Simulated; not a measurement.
# CdTe: a line through an energy map, part 2 of 2

One line of a two-coordinate grid on CdTe (P3_121, No. 152; 6 atoms in the cell): strain +e along x and -e along y is varied, at engineering shear strain xy = −5.3 %.

DFT PBEsol, scalar-relativistic, plane waves, PAW. The steps go on from the part before.

## Step 7: Changed: ecutrho_ratio 8, mp_grid.grid [11, 11, 5], ecutwfc left out

The input, input.yaml:

```yaml
crystal:
  lattice:
    - [4.522599574, -0.1205272786, 0.0]
    - [-2.3656794721, 3.9769497615, 0.0]
    - [0.0, 0.0, 10.2671964247]
  atoms:
    - { symbol: Cd, position: [0.0, 0.494140096, 0.6666666667] }
    - { symbol: Cd, position: [0.505859904, 0.505859904, 0.0] }
    - { symbol: Cd, position: [0.494140096, 0.0, 0.3333333333] }
    - { symbol: Te, position: [0.0, 0.4971164622, 0.1666666667] }
    - { symbol: Te, position: [0.5028835378, 0.5028835378, 0.5] }
    - { symbol: Te, position: [0.4971164622, 0.0, 0.8333333333] }
basis:
  ecutrho_ratio: 8
kpoints:
  mp_grid: { grid: [11, 11, 5] }
hamiltonian:
  xc: pbesol
  pseudopotentials: { kind: paw, paw: { folder: soft_1 } }
scf:
  occupations: { method: gaussian, width: 0.03 }
output:
  forces: true
  eigenvalues: true
  stress: true
```

Run with:

```bash
> dft run input.yaml --threads 4 --pin off --max-ram 8192MiB --backend cpu --events-out ev --progress --plain --runs-dir out
```

Log, shortened:

```text
Warning: <dir> the record states the generating functional pbe (its physics header spells it `PBE`), which answers neither for hamiltonian.xc's functional nor for the pbesol family's — results may be inconsistent (PPs are generated against a specific XC)
[...]
Warning: RAYON_NUM_THREADS=4 ignored (pool sized by the plan → 4); use --threads N
[...]
Pseudopotentials: kind: paw
Pseudopotential: Cd, paw, valence charge 20, recommended cutoff 420 eV (normal), <dir>
Pseudopotential: Te, paw, valence charge 16, recommended cutoff 420 eV (normal), <dir>
Functional definition: PBEsol
[...]
Crystal: 6 atoms, lattice volume = 181.740 Å³
Basis set: ecut = 420 eV, 3571 PW (Γ), exchange–correlation on 90×90×200 points (8 copies of the dense FFT grid, shifted against one another)
Bands: 65, of which v1, the nominal top of the filled ones, is band 54 counted from 1 (53 counted from 0)
Symmetry: 1 space group operations
Space group: P1 (ITA 1), of the structure as read, at distance tolerance 5.7e-5 Å
k-points: 303 of 605 (time reversal used)
[...]
SCF iter   1: F=—  HF=-45259.097383 eV  |F-HF|=—  |Δ(HF+E_count)|=         —  Δρ=2.09e-2  dr2=5.70e-1  ethr=3.10e-3  ⟨swp⟩=8.0  Hψ=78310  notcnv=0  defer=72
[...]
SCF iter   8: F=-45258.966253 eV  HF=-45258.966253 eV  |F-HF|=4.07e-8  |Δ(HF+E_count)|=   2.87e-8  Δρ=6.90e-6  dr2=7.45e-8  ethr=9.26e-11  ⟨swp⟩=12.3  Hψ=88969  notcnv=0
[...]
SCF converged after 8 iterations
Free energy (F): -45258.966253 eV
[...]
E sigma→0 (E₀):  -45258.966251 eV
Entropy (-TS):   -0.000003 eV (-0.001 meV/atom)
Fermi energy:    9.128099 eV
[...]
--- Forces (eV/Å), atoms counted from 1 ---
  atom   1  Cd    -0.00016288     0.00699964    -0.17213560
  atom   2  Cd     0.00042835     0.00299049    -0.13542305
  atom   3  Cd    -0.00002072     0.00428433     0.30753014
  atom   4  Te    -0.00488280    -0.00138546    -0.15506582
  atom   5  Te     0.00691300    -0.00117343    -0.12597400
  atom   6  Te    -0.00227488    -0.01171569     0.28106696
[...]
--- Stress (GPa, compression-positive) ---
       -0.004355       1.357737      -0.034279
        1.357737       0.190606      -0.002413
       -0.034279      -0.002413       0.106343
  P = ⅓ Tr σ = 0.0975 GPa (0.975 kbar)
--- Band table (eV; the first three rows and the last of 303) ---
[...]
```

It took 80 s on 4 threads of Arm Neoverse V1, shared host; peak memory 2.3 GiB.

```csv
run,ending,energy change,pressure (GPa),gap (eV),force (eV/Å),cycles,time
step 6,converged,0,0.1,0.08,0.31,8,68 s
variant,converged,-0.2 meV/atom,0.1,0.11,0.31,8,80 s
```

Changing the numerical grids and k-point mesh moves the energy by -0.2 meV/atom, and the gap on the mesh goes from 0.08 to 0.11 eV. A gap read on a mesh depends on which points the mesh holds, and a coarse mesh shifts the density too.

## Step 8: Grid point (−5.3 %, 3.7 %)

The input, input.yaml:

```yaml
crystal:
  lattice:
    - [4.6885789783, -0.1205272786, 0.0]
    - [-2.4486691743, 3.8332073809, 0.0]
    - [0.0, 0.0, 10.2671964247]
  atoms:
    - { symbol: Cd, position: [0.0, 0.494140096, 0.6666666667] }
    - { symbol: Cd, position: [0.505859904, 0.505859904, 0.0] }
    - { symbol: Cd, position: [0.494140096, 0.0, 0.3333333333] }
    - { symbol: Te, position: [0.0, 0.4971164622, 0.1666666667] }
    - { symbol: Te, position: [0.5028835378, 0.5028835378, 0.5] }
    - { symbol: Te, position: [0.4971164622, 0.0, 0.8333333333] }
basis:
  ecutwfc: 420
kpoints:
  mp_grid: { grid: [9, 9, 4] }
hamiltonian:
  xc: pbesol
  pseudopotentials: { kind: paw, paw: { folder: soft_1 } }
scf:
  occupations: { method: gaussian, width: 0.03 }
output:
  forces: true
  stress: true
  eigenvalues: true
  write_density: true
  write_potential: true
  elf: true
  volumetric_format: npy
```

Run with:

```bash
> dft run input.yaml --threads 4 --pin off --max-ram 8192MiB --backend cpu --events-out ev --progress --plain --runs-dir out
```

Log, shortened:

```text
Warning: <dir> the record states the generating functional pbe (its physics header spells it `PBE`), which answers neither for hamiltonian.xc's functional nor for the pbesol family's — results may be inconsistent (PPs are generated against a specific XC)
[...]
Warning: RAYON_NUM_THREADS=4 ignored (pool sized by the plan → 4); use --threads N
[...]
[... 4 set-up lines as earlier in the session ...]
[...]
Crystal: 6 atoms, lattice volume = 181.495 Å³
Basis set: ecut = 420 eV, 3551 PW (Γ), exchange–correlation on 64×64×144 points (8 copies of the dense FFT grid, shifted against one another)
Bands: 65, of which v1, the nominal top of the filled ones, is band 54 counted from 1 (53 counted from 0)
[... 2 set-up lines as earlier in the session ...]
k-points: 163 of 324 (time reversal used)
[...]
SCF iter   1: F=—  HF=-45259.018848 eV  |F-HF|=—  |Δ(HF+E_count)|=         —  Δρ=2.09e-2  dr2=5.85e-1  ethr=3.10e-3  ⟨swp⟩=7.8  Hψ=41940  notcnv=0  defer=36
[...]
SCF iter  11: F=-45258.884060 eV  HF=-45258.884060 eV  |F-HF|=8.69e-9  |Δ(HF+E_count)|=   2.79e-8  Δρ=2.87e-6  dr2=2.29e-8  ethr=9.26e-11  ⟨swp⟩=17.1  Hψ=79054  notcnv=0
[...]
SCF converged after 11 iterations
Free energy (F): -45258.884060 eV
[...]
E sigma→0 (E₀):  -45258.884024 eV
Entropy (-TS):   -0.000073 eV (-0.012 meV/atom)
Fermi energy:    9.149757 eV
[...]
--- Forces (eV/Å), atoms counted from 1 ---
  atom   1  Cd     0.00768408     0.00225651    -0.53879889
  atom   2  Cd     0.00317512     0.00444783     0.16963080
  atom   3  Cd     0.00853155     0.00819402     0.36935405
  atom   4  Te    -0.01422756    -0.01423105    -0.49187854
  atom   5  Te    -0.00667791     0.00796857     0.16063763
  atom   6  Te     0.00151457    -0.00863589     0.33105312
[...]
--- Stress (GPa, compression-positive) ---
       -1.509568       1.627139      -0.027724
        1.627139       2.052768       0.049740
       -0.027724       0.049740       0.331451
  P = ⅓ Tr σ = 0.2916 GPa (2.916 kbar)
--- Band table (eV; the first three rows and the last of 163) ---
[...]
```

It took 71 s on 4 threads of Arm Neoverse V1, shared host; peak memory 1.4 GiB.

Energy on the map's scale: 20 meV/atom.

## Step 9: Point (−5.3 %, 7.3 %)

Edit input.yaml of step 8 so:

```diff
@@ -2,4 +2,4 @@
   lattice:
-    - [4.6885789783, -0.1205272786, 0.0]
-    - [-2.4486691743, 3.8332073809, 0.0]
+    - [4.8541061228, -0.1205272786, 0.0]
+    - [-2.5314327465, 3.6898566688, 0.0]
     - [0.0, 0.0, 10.2671964247]
@@ -25,5 +25 @@
   eigenvalues: true
-  write_density: true
-  write_potential: true
-  elf: true
-  volumetric_format: npy
```

Run with:

```bash
> dft run input.yaml --threads 4 --pin off --max-ram 8192MiB --backend cpu --events-out ev --progress --plain --runs-dir out
```

Log, shortened:

```text
[...]
SCF converged after 9 iterations
Free energy (F): -45258.677723 eV
[...]
E sigma→0 (E₀):  -45258.677716 eV
Entropy (-TS):   -0.000012 eV (-0.002 meV/atom)
Fermi energy:    9.216580 eV
[...]
--- Forces (eV/Å), atoms counted from 1 ---
  atom   1  Cd     0.01215417    -0.00729088    -0.85731567
  atom   2  Cd     0.00407121     0.01003388     0.42321892
  atom   3  Cd     0.02132373     0.01283177     0.43645787
  atom   4  Te    -0.02495807    -0.03232462    -0.79827027
  atom   5  Te    -0.02036580     0.02146602     0.40808964
  atom   6  Te     0.00777501    -0.00471592     0.38782092
[...]
--- Stress (GPa, compression-positive) ---
       -2.294164       1.888644      -0.021189
        1.888644       3.820154       0.111640
       -0.021189       0.111640       0.935289
  P = ⅓ Tr σ = 0.8204 GPa (8.204 kbar)
--- Band table (eV; the first three rows and the last of 163) ---
[...]
```

It took 44 s on 4 threads of Arm Neoverse V1, shared host; peak memory 1.4 GiB.

Energy on the map's scale: 55 meV/atom.

## Step 10: Point (−5.3 %, 11.0 %)

Edit input.yaml of step 9 so:

```diff
@@ -2,4 +2,4 @@
   lattice:
-    - [4.8541061228, -0.1205272786, 0.0]
-    - [-2.5314327465, 3.6898566688, 0.0]
+    - [5.0200855271, -0.1205272786, 0.0]
+    - [-2.6144224487, 3.5461142881, 0.0]
     - [0.0, 0.0, 10.2671964247]
```

Run with:

```bash
> dft run input.yaml --threads 4 --pin off --max-ram 8192MiB --backend cpu --events-out ev --progress --plain --runs-dir out
```

Log, shortened:

```text
Warning: <dir> the record states the generating functional pbe (its physics header spells it `PBE`), which answers neither for hamiltonian.xc's functional nor for the pbesol family's — results may be inconsistent (PPs are generated against a specific XC)
[...]
Warning: RAYON_NUM_THREADS=4 ignored (pool sized by the plan → 4); use --threads N
[...]
[... 4 set-up lines as earlier in the session ...]
[...]
Crystal: 6 atoms, lattice volume = 179.539 Å³
Basis set: ecut = 420 eV, 3483 PW (Γ), exchange–correlation on 72×60×144 points (8 copies of the dense FFT grid, shifted against one another)
Bands: 65, of which v1, the nominal top of the filled ones, is band 54 counted from 1 (53 counted from 0)
[... 2 set-up lines as earlier in the session ...]
k-points: 163 of 324 (time reversal used)
[...]
SCF iter   1: F=—  HF=-45258.533627 eV  |F-HF|=—  |Δ(HF+E_count)|=         —  Δρ=2.10e-2  dr2=6.88e-1  ethr=3.10e-3  ⟨swp⟩=7.7  Hψ=41580  notcnv=0  defer=53
[...]
SCF iter   9: F=-45258.375859 eV  HF=-45258.375859 eV  |F-HF|=2.69e-8  |Δ(HF+E_count)|=   5.84e-8  Δρ=3.87e-6  dr2=4.65e-8  ethr=9.26e-11  ⟨swp⟩=12.8  Hψ=46601  notcnv=0
[...]
SCF converged after 9 iterations
Free energy (F): -45258.375859 eV
[...]
E sigma→0 (E₀):  -45258.375841 eV
Entropy (-TS):   -0.000036 eV (-0.006 meV/atom)
Fermi energy:    9.500721 eV
[...]
--- Forces (eV/Å), atoms counted from 1 ---
  atom   1  Cd     0.01311249    -0.02123108    -1.14406720
  atom   2  Cd     0.00286483     0.01940187     0.64056438
  atom   3  Cd     0.03889716     0.01811768     0.50677513
  atom   4  Te    -0.03749416    -0.05510475    -1.09040397
  atom   5  Te    -0.03431917     0.03882923     0.63675545
  atom   6  Te     0.01693910    -0.00001280     0.45036766
[...]
--- Stress (GPa, compression-positive) ---
       -2.385883       2.161669      -0.012978
        2.161669       5.416561       0.183401
       -0.012978       0.183401       1.834154
  P = ⅓ Tr σ = 1.6216 GPa (16.216 kbar)
--- Band table (eV; the first three rows and the last of 163) ---
[...]
```

Wall time 44 s (4 threads of Arm Neoverse V1, shared host); peak memory 1.4 GiB.

Energy on the map's scale: 105 meV/atom.

## Step 11: The line in numbers

What follows sums up all 2 parts.

| strain +e along x and -e along y (%) | step | energy (meV/atom) | slope (meV/atom per %) | pressure (GPa) | band gap on the k-mesh (eV) | largest force on an atom (eV/Å) |
| --- | --- | --- | --- | --- | --- | --- |
| −11.0 | 3 | 144 | −27.9 | 2.06 | 0.000 | 1.58 |
| −7.3 | 4 | 63 | −16.7 | 0.91 | 0.000 | 0.98 |
| −3.7 | 5 | 19 | −7.4 | 0.28 | 0.039 | 0.51 |
| 0.0 | 6 | 7 | 0.4 | 0.10 | 0.076 | 0.31 |
| 3.7 | 8 | 20 | 6.8 | 0.29 | 0.036 | 0.54 |
| 7.3 | 9 | 55 | 11.8 | 0.82 | 0.000 | 0.86 |
| 11.0 | 10 | 105 | 15.4 | 1.62 | 0.000 | 1.14 |

Energies count from the relaxed crystal. Slopes come from the forces (and the stress, where the cell changes), not from differences of energies.

```csv
run,outcome
"step 7, run with ecutrho_ratio 8, mp_grid.grid [11, 11, 5], ecutwfc left out (against step 6)",-0.2 meV/atom; the gap on the mesh goes from 0.08 to 0.11 eV
```

In words: The lowest point of the line is at 0.0 %, 7 meV/atom from the zero. Energies and slopes round the minimum, fitted together, put the minimum at −0.18 %, with a curvature of about 2 meV/atom per %². Divided by the reference volume, that is a stiffness of about 100 GPa for this pattern of strain, with the ions clamped. The highest point computed, at −11.0 %, lies 138 meV/atom above the lowest. The gap on the mesh reads zero on part of the line; semilocal functionals close small gaps early. This is one cut through a surface in two coordinates; the map's lowest point lies off it. The gap on the mesh closes on part of the grid. Spin-orbit coupling is left out, which matters for the bands of Te.
